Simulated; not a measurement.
**TiAg (P4/nmm): test of the smearing width in Python**

How much does the smearing width move the energy of TiAg (P4/nmm)? The task is a test of the smearing width, for TiAg (P4/nmm).

Computed with an electronic-structure code, driven from Python. Level of theory: DFT PBEsol, plane waves, PAW.

### 1 The structure

It takes space group P4/nmm (No. 129, tetragonal). Conventional cell: a = 2.904 Å, b = 2.904 Å, c = 8.133 Å, α = 90.00°, β = 90.00°, γ = 90.00°. Ti (site symmetry 4mm) is surrounded by 8 Ti at 2.79 to 2.90 Å and 4 Ag at 2.93 Å. Ag (site symmetry 4mm) has 8 Ag at 2.90 to 2.91 Å and 4 Ti at 2.93 Å as nearest neighbours.

The script holds or builds the structure itself.

### 2 The script

The input, tiag.py:

```python
"""How the energy of TiAg depends on the smearing."""

from dataclasses import dataclass
import warnings

import dft as az
from tabulate import tabulate


@dataclass(frozen=True)
class Options:
    kgrid: tuple[int, ...] = (7, 7, 3)
    functional: str = "pbesol"


settings = Options()

warnings.simplefilter("ignore", az.DeckWarning)

lattice = az.Lattice.of(
    (2.903812, 0.0, 0.0),
    (0.0, 2.903812, 0.0),
    (0.0, 0.0, 8.132703),
)
sites = [
    ("Ti", (0.0, 0.5, 0.883488)),
    ("Ti", (0.5, 0.0, 0.116512)),
    ("Ag", (0.0, 0.5, 0.373251)),
    ("Ag", (0.5, 0.0, 0.626749)),
]
system = az.Crystal(lattice=lattice)
for symbol, position in sites:
    system = system.atom(symbol, position)

calc = system.calculation().kpoints(*settings.kgrid).functional(settings.functional).pseudopotentials("paw")

rows = []
for value in [0.3, 0.2, 0.1, 0.05]:
    data = calc.occupations("methfessel_paxton", width=value).run(threads=1).report
    rows.append((value, data["free_energy_ev"] / len(data["lattice"]["sites"]), data["n_iterations"], data["n_kpoints"]))

print(tabulate(rows, headers=["width (eV)", "F/atom (eV)", "iterations", "k-points"], floatfmt=".4f", tablefmt="simple"))

# differences from the last row
for row in rows[:-1]:
    shift = 1000 * (row[1] - rows[-1][1])
    print(f"{row[0]}: {shift:+.2f} meV/atom" + ("  (within 2 meV)" if abs(shift) < 2 else ""))
```

### 3 Launch

The run is started by

```bash
> python tiag.py
```

The log of the run:

```text
  width (eV)    F/atom (eV)    iterations    k-points
------------  -------------  ------------  ----------
      0.3000     -4998.1514             7          20
      0.2000     -4998.1519             7          20
      0.1000     -4998.1523             7          20
      0.0500     -4998.1523             7          20
0.3: +0.90 meV/atom  (within 2 meV)
0.2: +0.42 meV/atom  (within 2 meV)
0.1: -0.06 meV/atom  (within 2 meV)
```

Run time: 8.3 s. Hardware: 1 thread of Arm Neoverse V2, shared host; peak memory 0.4 GiB.

### 4 The engine's runs

One row for each of the 4 runs:

```
run  width (eV)  energy from run 4 (meV/atom)  the same at zero width (meV/atom)  SCF cycles  CPU time (s)
  1         0.3                          0.90                               0.43           7           1.9
  2         0.2                          0.42                               0.16           7           1.8
  3         0.1                         -0.06                              -0.10           7           1.7
  4        0.05                          0.00                               0.00           7           1.7
```

Energies are free energies F = E - TS of the smeared occupations. 

### 5 Results

| quantity | value |
| --- | --- |
| runs compared | 4 |
| last run but one, from the last | -0.06 meV/atom |
| within 5 meV/atom of the last run from | 0.3 |

Going from 0.05 to 0.3 eV changes F by +0.9 meV an atom. This scheme is built to cancel the term in the square of the width, so the shifts stay small and are partly the mesh's error. What to keep in mind:
- The mesh is modest for a metal, so energies can be off by several to tens of meV an atom and pressures by half a GPa or more; differences at equal mesh fare better.
- The narrowest width needs the finest mesh, so the last row is no converged reference.
- The structure comes from a database of computed cells and needn't be a stable or known phase.
